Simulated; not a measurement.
# AlGeBN: what a guessed cell relaxes into, part 3 of 3

Where does this trial cell of AlGeBN go when cell and atoms are let free?

DFT PBE, scalar-relativistic, plane waves, PAW. Earlier steps stand in the parts before.

### 4 Final relaxation

The end of the coarse run is made exact in the group found at a tolerance of 0.06 Å and reduced to its primitive cell.

File input.yaml:

```yaml
crystal:
  lattice:
    - [3.1416843888, 0.0, 0.0]
    - [-1.5708421944, 2.7207784914, 0.0]
    - [0.0, 0.0, 5.8824618231]
  atoms:
    - { symbol: Al, position: [0.6666666667, 0.3333333333, 0.4042122629] }
    - { symbol: Ge, position: [0.3333333333, 0.6666666667, 0.0383685916] }
    - { symbol: B, position: [0.0, 0.0, 0.6175614558] }
    - { symbol: "N", position: [0.0, 0.0, 0.8586566797] }
basis:
  ecutwfc: 420
kpoints:
  mp_grid: { grid: [18, 18, 8] }
hamiltonian:
  xc: pbe
scf:
  occupations: { method: gaussian, width: 0.1 }
output:
  forces: true
  stress: true
  eigenvalues: true
relax:
  adjacent_minimum: "off"
  f_tol: 0.01
  max_steps: 80
  cell: { stress_tol: 0.05 }
```

The run is started by

```bash
$ dft run input.yaml --threads 1 --pin off --max-ram 2048MiB --backend cpu --events-out ev --progress --plain --runs-dir out
```

What it wrote:

```text
Warning: RAYON_NUM_THREADS=1 ignored (pool sized by the plan → 1); use --threads N
Engine: dft, aarch64-unknown-linux-gnu
Pseudopotentials: kind: paw
Pseudopotential: Al, paw, valence charge 3, recommended cutoff 420 eV (normal), Al.paw
Pseudopotential: Ge, paw, valence charge 14, recommended cutoff 420 eV (normal), Ge.paw
Pseudopotential: B, paw, valence charge 3, recommended cutoff 420 eV (normal), B.paw
Pseudopotential: N, paw, valence charge 5, recommended cutoff 420 eV (normal), N.paw
Functional definition: PBE
  parameter kappa = 0.804
  parameter beta = 0.06672455060314922
  exchange = pbe_x(kappa = kappa, mu = beta*pi^2/3)
  correlation = pbe_c(beta = beta)
Crystal: 4 atoms, lattice volume = 50.282 Å³
Basis set: ecut = 420 eV, 943 PW (Γ), exchange–correlation on 48×48×80 points (8 copies of the dense FFT grid, shifted against one another)
Bands: 17, of which v1, the nominal top of the filled ones, is band 13 counted from 1 (12 counted from 0)
Symmetry: 6 space group operations
Space group: P3m1 (ITA 156), of the structure as read, at distance tolerance 3.7e-5 Å
k-points: 266 of 2592 (time reversal used)
Non-local potential: Al, projectors of the file, l = 0: 2, l = 1: 2, l = 2: 1
Non-local potential: Ge, projectors of the file, l = 0: 2, l = 1: 2, l = 2: 3, l = 3: 1
Non-local potential: B, projectors of the file, l = 0: 2, l = 1: 2, l = 2: 1
Non-local potential: N, projectors of the file, l = 0: 2, l = 1: 2, l = 2: 1
PAW form: soft (Blöchl's): semilocal exchange-correlation on the pseudo side does not see the compensation charge
PAW one-centre angular grid: Al, 110 points (default); XC on 64 Gauss nodes
PAW one-centre angular grid: Ge, 590 points (default); XC on 64 Gauss nodes
PAW one-centre angular grid: B, 110 points (default); XC on 64 Gauss nodes
PAW one-centre angular grid: N, 110 points (default); XC on 64 Gauss nodes
Initial density: superposition of atomic densities (neutral atoms: chi_scale 0, normalization atom), corrected by the library's trained network
Initial wavefunctions: pseudopotential atomic-orbital guess
Functional: x = pbe(κ = 0.804, μ = 0.2195149727645171), c = pbe(β = 0.06672455060314922)
SCF iter   1: F=—  HF=-5371.468654 eV  |F-HF|=—  |Δ(HF+E_count)|=         —  Δρ=4.78e-3  dr2=9.62e-3  ethr=1.77e-3  ⟨swp⟩=5.2  Hψ=23587  notcnv=0
preconditioner: auto → Kerker (q_TF=auto, 2.428 Å⁻¹)  [metal: Δε(μ)=0.015 eV  Ē_g=17.589 eV  σ=0.100 eV  W_gap=0.08  n_scr=10 (ndim 8)  ℏωp=26.2 eV  f_vac=0.000  D(μ)=1.04/eV (n_scr^D=2)]
SCF iter   2: F=—  HF=-5371.468239 eV  |F-HF|=—  |Δ(HF+E_count)|=   4.15e-4  Δρ=2.86e-3  dr2=3.42e-3  ethr=3.85e-5  ⟨swp⟩=1.0  Hψ=6650  notcnv=0
SCF iter   3: F=—  HF=-5371.468334 eV  |F-HF|=—  |Δ(HF+E_count)|=   9.49e-5  Δρ=9.35e-4  dr2=6.81e-4  ethr=1.37e-5  ⟨swp⟩=2.0  Hψ=6351  notcnv=0
SCF iter   4: F=—  HF=-5371.468247 eV  |F-HF|=—  |Δ(HF+E_count)|=   8.69e-5  Δρ=2.60e-4  dr2=5.10e-5  ethr=2.72e-6  ⟨swp⟩=2.4  Hψ=6020  notcnv=0
SCF iter   5: F=—  HF=-5371.468238 eV  |F-HF|=—  |Δ(HF+E_count)|=   8.47e-6  Δρ=5.72e-5  dr2=3.57e-6  ethr=2.04e-7  ⟨swp⟩=2.4  Hψ=6033  notcnv=0
SCF iter   6: F=—  HF=-5371.468239 eV  |F-HF|=—  |Δ(HF+E_count)|=   5.81e-7  Δρ=3.17e-5  dr2=7.06e-7  ethr=1.43e-8  ⟨swp⟩=2.4  Hψ=7675  notcnv=0
SCF iter   7: F=—  HF=-5371.468239 eV  |F-HF|=—  |Δ(HF+E_count)|=   4.76e-7  Δρ=1.06e-5  dr2=1.38e-7  ethr=2.82e-9  ⟨swp⟩=2.1  Hψ=7642  notcnv=0
SCF iter   8: F=-5371.468239 eV  HF=-5371.468239 eV  |F-HF|=3.39e-9  |Δ(HF+E_count)|=   5.78e-9  Δρ=3.65e-6  dr2=1.20e-8  ethr=4.00e-10  ⟨swp⟩=5.1  Hψ=15879  notcnv=0
SCF 1 converged in 8 iterations: F = -5371.468239 eV  dr2 = 1.20e-8
relax step   1: F+E_penalty+E_count = -5371.46823856 eV  Δ(F+E_penalty+E_count) = +0.000e0 eV  max|allowed force component| = 2.720e-1 eV/Å  Δτ_max = 0.0000 Å  P = -0.293 GPa  Ω = 50.282 Å³  (8 SCF iters, dr2 threshold 1.00e-7 eV, accepted)
Crystal: 4 atoms, lattice volume = 49.697 Å³
Basis set: ecut = 420 eV, 967 PW (Γ), exchange–correlation on 48×48×80 points (8 copies of the dense FFT grid, shifted against one another)
Initial density: handed on by an earlier stage of this run
Initial wavefunctions: those handed on with the density
iter 1 solved again at ethr=3.40e-5 eV; its pass at ethr=3.10e-3 eV (dr2=8.51e-3 eV) is discarded
SCF iter   1: F=—  HF=-5371.477950 eV  |F-HF|=—  |Δ(HF+E_count)|=         —  Δρ=3.05e-3  dr2=8.85e-3  ethr=3.40e-5  ⟨swp⟩=1.2  Hψ=26574  notcnv=0
preconditioner: auto → Kerker (q_TF=auto, 2.433 Å⁻¹)  [metal: Δε(μ)=0.010 eV  Ē_g=17.638 eV  σ=0.100 eV  W_gap=0.05  n_scr=10 (ndim 8)  ℏωp=26.3 eV  f_vac=0.000  D(μ)=1.11/eV (n_scr^D=2)]
SCF iter   2: F=—  HF=-5371.476788 eV  |F-HF|=—  |Δ(HF+E_count)|=   1.16e-3  Δρ=1.44e-3  dr2=2.00e-3  ethr=3.40e-5  ⟨swp⟩=1.0  Hψ=4524  notcnv=0
SCF iter   3: F=—  HF=-5371.476511 eV  |F-HF|=—  |Δ(HF+E_count)|=   2.77e-4  Δρ=5.99e-4  dr2=4.08e-4  ethr=8.00e-6  ⟨swp⟩=1.1  Hψ=4612  notcnv=0
SCF iter   4: F=—  HF=-5371.476456 eV  |F-HF|=—  |Δ(HF+E_count)|=   5.50e-5  Δρ=2.05e-4  dr2=2.54e-5  ethr=1.63e-6  ⟨swp⟩=2.3  Hψ=6006  notcnv=0
SCF iter   5: F=—  HF=-5371.476438 eV  |F-HF|=—  |Δ(HF+E_count)|=   1.76e-5  Δρ=5.71e-5  dr2=1.36e-6  ethr=1.01e-7  ⟨swp⟩=2.2  Hψ=6600  notcnv=0
SCF iter   6: F=-5371.476438 eV  HF=-5371.476438 eV  |F-HF|=7.40e-8  |Δ(HF+E_count)|=   4.37e-7  Δρ=2.26e-5  dr2=3.07e-7  ethr=1.60e-9  ⟨swp⟩=5.0  Hψ=20934  notcnv=0
SCF 2 converged in 6 iterations: F = -5371.476438 eV  dr2 = 3.07e-7
relax step   2: F+E_penalty+E_count = -5371.47643753 eV  Δ(F+E_penalty+E_count) = -8.199e-3 eV  max|allowed force component| = 2.460e-1 eV/Å  Δτ_max = 0.0186 Å  P = -0.112 GPa  Ω = 49.697 Å³  energy of the carried Pulay correction = +8.889e-4 eV  (6 SCF iters, dr2 threshold 4.00e-7 eV, accepted)
Crystal: 4 atoms, lattice volume = 49.775 Å³
iter 1 solved again at ethr=2.82e-6 eV; its pass at ethr=3.10e-3 eV (dr2=7.05e-4 eV) is discarded
SCF iter   1: F=—  HF=-5371.478499 eV  |F-HF|=—  |Δ(HF+E_count)|=         —  Δρ=1.17e-3  dr2=7.52e-4  ethr=2.82e-6  ⟨swp⟩=2.0  Hψ=26626  notcnv=0
preconditioner: auto → Kerker (q_TF=auto, 2.432 Å⁻¹)  [metal: Δε(μ)=0.003 eV  Ē_g=17.639 eV  σ=0.100 eV  W_gap=0.02  n_scr=10 (ndim 8)  ℏωp=26.3 eV  f_vac=0.000  D(μ)=1.08/eV (n_scr^D=2)]
SCF iter   2: F=—  HF=-5371.478380 eV  |F-HF|=—  |Δ(HF+E_count)|=   1.19e-4  Δρ=5.82e-4  dr2=2.27e-4  ethr=2.82e-6  ⟨swp⟩=1.0  Hψ=4522  notcnv=0
SCF iter   3: F=—  HF=-5371.478322 eV  |F-HF|=—  |Δ(HF+E_count)|=   5.81e-5  Δρ=2.41e-4  dr2=3.46e-5  ethr=9.08e-7  ⟨swp⟩=1.9  Hψ=5351  notcnv=0
SCF iter   4: F=—  HF=-5371.478314 eV  |F-HF|=—  |Δ(HF+E_count)|=   7.78e-6  Δρ=6.10e-5  dr2=6.21e-6  ethr=1.38e-7  ⟨swp⟩=2.0  Hψ=6032  notcnv=0
SCF iter   5: F=—  HF=-5371.478313 eV  |F-HF|=—  |Δ(HF+E_count)|=   1.15e-6  Δρ=2.66e-5  dr2=5.50e-7  ethr=2.48e-8  ⟨swp⟩=2.6  Hψ=6858  notcnv=0
SCF iter   6: F=-5371.478313 eV  HF=-5371.478313 eV  |F-HF|=6.72e-8  |Δ(HF+E_count)|=   3.32e-8  Δρ=8.95e-6  dr2=5.27e-8  ethr=1.60e-9  ⟨swp⟩=4.9  Hψ=17683  notcnv=0
SCF 3 converged in 6 iterations: F = -5371.478313 eV  dr2 = 5.27e-8
relax step   3: F+E_penalty+E_count = -5371.47831260 eV  Δ(F+E_penalty+E_count) = -1.875e-3 eV  max|allowed force component| = 8.608e-2 eV/Å  Δτ_max = 0.0082 Å  P = -0.022 GPa  Ω = 49.775 Å³  energy of the carried Pulay correction = +7.695e-4 eV  (6 SCF iters, dr2 threshold 4.00e-7 eV, accepted)
Crystal: 4 atoms, lattice volume = 49.837 Å³
iter 1 solved again at ethr=6.73e-7 eV; its pass at ethr=3.10e-3 eV (dr2=1.68e-4 eV) is discarded
SCF iter   1: F=—  HF=-5371.478497 eV  |F-HF|=—  |Δ(HF+E_count)|=         —  Δρ=5.10e-4  dr2=1.75e-4  ethr=6.73e-7  ⟨swp⟩=2.7  Hψ=25537  notcnv=0
preconditioner: auto → Kerker (q_TF=auto, 2.432 Å⁻¹)  [metal: Δε(μ)=0.005 eV  Ē_g=17.641 eV  σ=0.100 eV  W_gap=0.03  n_scr=10 (ndim 8)  ℏωp=26.3 eV  f_vac=0.000  D(μ)=1.07/eV (n_scr^D=2)]
SCF iter   2: F=—  HF=-5371.478457 eV  |F-HF|=—  |Δ(HF+E_count)|=   3.98e-5  Δρ=2.43e-4  dr2=4.48e-5  ethr=6.73e-7  ⟨swp⟩=1.0  Hψ=4536  notcnv=0
SCF iter   3: F=—  HF=-5371.478449 eV  |F-HF|=—  |Δ(HF+E_count)|=   8.08e-6  Δρ=8.26e-5  dr2=8.61e-6  ethr=1.79e-7  ⟨swp⟩=2.5  Hψ=6121  notcnv=0
SCF iter   4: F=—  HF=-5371.478448 eV  |F-HF|=—  |Δ(HF+E_count)|=   1.50e-6  Δρ=2.46e-5  dr2=7.83e-7  ethr=3.44e-8  ⟨swp⟩=2.2  Hψ=5486  notcnv=0
SCF iter   5: F=-5371.478447 eV  HF=-5371.478447 eV  |F-HF|=1.92e-8  |Δ(HF+E_count)|=   2.39e-7  Δρ=7.49e-6  dr2=4.78e-8  ethr=1.60e-9  ⟨swp⟩=5.1  Hψ=18614  notcnv=0
SCF 4 converged in 5 iterations: F = -5371.478447 eV  dr2 = 4.78e-8
relax step   4: F+E_penalty+E_count = -5371.47844729 eV  Δ(F+E_penalty+E_count) = -1.347e-4 eV  max|allowed force component| = 2.036e-2 eV/Å  Δτ_max = 0.0037 Å  P = -0.050 GPa  Ω = 49.837 Å³  energy of the carried Pulay correction = +6.756e-4 eV  (5 SCF iters, dr2 threshold 4.00e-7 eV, accepted)
Crystal: 4 atoms, lattice volume = 49.814 Å³
iter 1 solved again at ethr=1.20e-8 eV; its pass at ethr=3.10e-3 eV (dr2=3.00e-6 eV) is discarded
SCF iter   1: F=—  HF=-5371.478507 eV  |F-HF|=—  |Δ(HF+E_count)|=         —  Δρ=8.25e-5  dr2=2.99e-6  ethr=1.20e-8  ⟨swp⟩=2.4  Hψ=23621  notcnv=0
preconditioner: auto → Kerker (q_TF=auto, 2.432 Å⁻¹)  [metal: Δε(μ)=0.006 eV  Ē_g=17.639 eV  σ=0.100 eV  W_gap=0.04  n_scr=10 (ndim 8)  ℏωp=26.3 eV  f_vac=0.000  D(μ)=1.07/eV (n_scr^D=2)]
SCF iter   2: F=—  HF=-5371.478493 eV  |F-HF|=—  |Δ(HF+E_count)|=   1.45e-5  Δρ=4.28e-5  dr2=1.01e-6  ethr=1.19e-8  ⟨swp⟩=2.0  Hψ=6418  notcnv=0
SCF iter   3: F=—  HF=-5371.478492 eV  |F-HF|=—  |Δ(HF+E_count)|=   2.39e-7  Δρ=1.29e-5  dr2=1.61e-7  ethr=4.05e-9  ⟨swp⟩=2.2  Hψ=7416  notcnv=0
SCF iter   4: F=-5371.478492 eV  HF=-5371.478492 eV  |F-HF|=1.65e-8  |Δ(HF+E_count)|=   3.37e-8  Δρ=4.36e-6  dr2=2.40e-8  ethr=1.04e-10  ⟨swp⟩=3.0  Hψ=17887  notcnv=0
SCF 5 converged in 4 iterations: F = -5371.478492 eV  dr2 = 2.40e-8
relax step   5: F+E_penalty+E_count = -5371.47849234 eV  Δ(F+E_penalty+E_count) = -4.505e-5 eV  max|allowed force component| = 7.938e-3 eV/Å  Δτ_max = 0.0005 Å  P = -0.001 GPa  Ω = 49.814 Å³  energy of the carried Pulay correction = +7.103e-4 eV  (4 SCF iters, dr2 threshold 2.59e-8 eV, accepted)
Initial wavefunctions: pseudopotential atomic-orbital guess (no wavefunctions were taken with the density)
iter 1 solved again at ethr=1.17e-8 eV; its pass at ethr=3.10e-3 eV (dr2=2.92e-6 eV) is discarded
SCF iter   1: F=—  HF=-5371.477529 eV  |F-HF|=—  |Δ(HF+E_count)|=         —  Δρ=3.07e-4  dr2=1.12e-6  ethr=1.17e-8  ⟨swp⟩=3.4  Hψ=35353  notcnv=0
preconditioner: auto → Kerker (q_TF=auto, 2.432 Å⁻¹)  [metal: Δε(μ)=0.006 eV  Ē_g=17.639 eV  σ=0.100 eV  W_gap=0.03  n_scr=10 (ndim 8)  ℏωp=26.3 eV  f_vac=0.000  D(μ)=1.07/eV (n_scr^D=2)]
SCF iter   2: F=—  HF=-5371.477721 eV  |F-HF|=—  |Δ(HF+E_count)|=   1.92e-4  Δρ=1.55e-4  dr2=2.88e-7  ethr=4.50e-9  ⟨swp⟩=2.4  Hψ=6283  notcnv=0
SCF iter   3: F=—  HF=-5371.477792 eV  |F-HF|=—  |Δ(HF+E_count)|=   7.11e-5  Δρ=9.72e-6  dr2=1.33e-8  ethr=1.15e-9  ⟨swp⟩=2.3  Hψ=6550  notcnv=0
SCF iter   4: F=—  HF=-5371.477792 eV  |F-HF|=—  |Δ(HF+E_count)|=   1.99e-7  Δρ=1.32e-6  dr2=9.79e-10  ethr=5.31e-11  ⟨swp⟩=2.0  Hψ=7616  notcnv=0
SCF iter   5: F=—  HF=-5371.477792 eV  |F-HF|=—  |Δ(HF+E_count)|=   1.53e-9  Δρ=4.11e-7  dr2=2.67e-10  ethr=3.91e-12  ⟨swp⟩=2.1  Hψ=7839  notcnv=0
SCF iter   6: F=-5371.477792 eV  HF=-5371.477792 eV  |F-HF|=2.73e-11  |Δ(HF+E_count)|=  4.00e-11  Δρ=1.82e-7  dr2=3.12e-11  ethr=1.00e-12  ⟨swp⟩=2.7  Hψ=15626  notcnv=0
SCF 6 converged in 6 iterations: F = -5371.477792 eV  dr2 = 3.12e-11
relax step   6: F+E_penalty+E_count = -5371.47779209 eV  Δ(F+E_penalty+E_count) = +7.003e-4 eV  max|allowed force component| = 7.824e-3 eV/Å  Δτ_max = 0.0000 Å  P = -0.021 GPa  Ω = 49.814 Å³  stress off target by 3.56e-2 GPa  SCF on the basis re-selected at this cell (its energy is not comparable with the rows above)  (6 SCF iters)
basis re-selected at this cell: Δ(F+E_penalty+E_count) = +7.003e-4 eV, ΔP = -0.021 GPa vs the last step (what re-selecting the basis moved, of the pressure what is left beyond the Pulay correction that the steps carried, after the strain that the cell walked since its last selection, with what the two solves' SCF thresholds leave and, on support functions, any second-order correction that the steps lacked; it is no measure of the basis error at this ecutwfc). This SCF's stress stands 3.56e-2 GPa from its target on what of the cell is left free (relax.cell.stress_tol is 5.00e-2 GPa) and its largest allowed force component is 7.82e-3 eV/Å (relax.f_tol is 1.00e-2 eV/Å): within both
SCF converged after 6 iterations
Free energy (F): -5371.477792 eV
Harris-Foulkes:  -5371.477792 eV  (|F-HF|=2.73e-11)
Internal energy: -5371.472425 eV  (E = F + TS)
E sigma→0 (E₀):  -5371.475109 eV
Entropy (-TS):   -0.005367 eV (-1.342 meV/atom)
Fermi energy:    9.728945 eV
--- Per-component energies (eV) ---
  E_band       = -116.278020
  E_kinetic    = 310.495066
  E_local      = -3142.143103  (includes V_loc(G=0)·N_el)
  E_nonlocal   = 487.255792
  E_hartree    = 1386.002660
  E_xc         = -206.157258
  E_vxc        = -206.327314  (∫ρ·V_xc dr)
  E_paw        = -2692.863777  (= ΣΔE_a)
  E_vpaw       = -337.564249  (= ΣTr[D̂ρ^β])
  E_aug_tail   = 0.000350  (compensation charges beyond the density's cutoff)
  E_ewald      = -1514.062155
  E_smearing   = -0.005367  (= −TS)
  E_closure    = -0.000000  (closes the sum)
  Σ components = -5371.477792   (vs F -5371.477792, Δ=0.00e0)
--- Forces (eV/Å), atoms counted from 1 ---
  atom   1  Al     0.00000000     0.00000000     0.00041110
  atom   2  Ge     0.00000000    -0.00000000     0.00327736
  atom   3  B     -0.00000000     0.00000000     0.00413383
  atom   4  N     -0.00000000    -0.00000000    -0.00782516
  max |Σ_I F_I| component: 2.87e-6 eV/Å
--- Stress (GPa, compression-positive) ---
       -0.014423      -0.000000       0.000000
        0.000000      -0.014423       0.000000
        0.000000       0.000000      -0.035556
  P = ⅓ Tr σ = -0.0215 GPa (-0.215 kbar)
--- Band table (eV; the first three rows and the last of 266) ---
  k-point 0: bands = ["-15.7124", "-15.7124", "-15.6504", "-15.6248", "-15.6248", "-8.3917", "-1.4883", "-0.3716", "5.9693", "6.3944", "6.3944", "9.5221", "13.4740", "13.4740", "14.9167", "15.5167", "15.5167"]
  k-point 1: bands = ["-15.7124", "-15.7124", "-15.6504", "-15.6248", "-15.6248", "-8.3875", "-1.7226", "-0.0196", "5.6423", "6.3961", "6.3961", "9.8201", "13.4427", "13.4427", "14.7197", "15.5472", "15.5472"]
  k-point 2: bands = ["-15.7124", "-15.7124", "-15.6503", "-15.6248", "-15.6248", "-8.3772", "-2.0732", "0.6726", "4.8997", "6.4002", "6.4002", "10.4781", "13.3709", "13.3709", "14.2372", "15.6200", "15.6200"]
  k-point 265: bands = ["-15.7227", "-15.6763", "-15.6521", "-15.6514", "-15.6030", "-6.5369", "0.5932", "1.8956", "2.7449", "4.6871", "5.3753", "5.4348", "9.7508", "10.3534", "10.4266", "12.5445", "14.1627"]
--- Relaxed structure (5 steps of the walk, 5 accepted, 1 SCFs on fresh bases) ---
  F+E_penalty+E_count = -5371.47779209 eV   max|allowed force component| = 7.824e-3 eV/Å   (the final SCF, on the basis selected at the relaxed cell)
  cell:  # Å, volume = 49.8141 Å³
    - [3.118375078848854, -8.62617753756312e-19, -6.506274483567625e-19]
    - [-1.559187539424427, 2.7005920368114094, 3.2531372417838556e-19]
    - [-1.2182290301486996e-18, 1.432412486753388e-32, 5.915133135529378]
  atoms:
    - { symbol: Al, position: [0.6666666666666667, 0.3333333333333333, 0.39999418926644] }
    - { symbol: Ge, position: [0.3333333333333333, 0.6666666666666667, 0.040457605922572644] }
    - { symbol: B, position: [4.675515030144688e-19, 4.736762383262544e-33, 0.6198106277793028] }
    - { symbol: N, position: [-2.4968681416440512e-20, -4.795750706839912e-33, 0.8585365670316847] }
```

Run time: 2.4 min. Hardware: 1 thread of Arm Neoverse V2, shared host; peak memory 0.55 GiB.

Step by step:

| step | energy from step 1 (eV/cell) | largest force component (eV/Å) | pressure (GPa) | volume (Å³) |
| --- | --- | --- | --- | --- |
| 1 | 0.0000 | 0.2720 | -0.29 | 50.28 |
| 2 | -0.0082 | 0.2460 | -0.11 | 49.70 |
| 3 | -0.0101 | 0.0861 | -0.02 | 49.78 |
| 4 | -0.0102 | 0.0204 | -0.05 | 49.84 |
| 5 | -0.0103 | 0.0079 | 0.00 | 49.81 |
| 6 | -0.0096 | 0.0078 | -0.02 | 49.81 |

Step 1 is the start. Step 6 repeats the geometry before it on a plane-wave basis chosen anew for that cell, so its energy need not be comparable with the rows above.

|  | before | after | change |
| --- | --- | --- | --- |
| a (Å) | 3.142 | 3.118 | -0.7 % |
| b (Å) | 3.142 | 3.118 | -0.7 % |
| c (Å) | 5.882 | 5.915 | +0.6 % |
| volume (Å³/atom) | 12.57 | 12.45 | -0.9 % |
| shortest distance (Å) | 1.418 | 1.412 | -0.4 % |
| space group (0.01 Å) | P3m1 | P3m1 | same |

Forces and stress were held to the start's 6 operations: a distortion of lower symmetry was not tested.

### 5 What came out

This closing draws on all 3 parts. Changes of volume or cell count from the first structure of part 1.

| quantity | value |
| --- | --- |
| symmetry at the end (tolerance 0.05 Å) | space group P3m1 (No. 156) |
| conventional cell | a = 3.118 Å, b = 3.118 Å, c = 5.915 Å, α = 90.00°, β = 90.00°, γ = 120.00° |
| volume | 12.45 Å³/atom |
| energy over the elements (uncorrected; H, N, O, F and Cl as molecules) | +0.23 eV/atom |
| gap on the mesh | none (metal) |

**Reading.** The space group P3m1 (No. 156) is kept, and the volume per atom shrinks by 8.5 % from the first guess. With a positive formation energy it can't be a ground state. No finished test with a distortion of lower symmetry is shown, so the end may be a saddle point. Spin polarisation is off in the runs that give these values; a magnetic solution could lie lower.
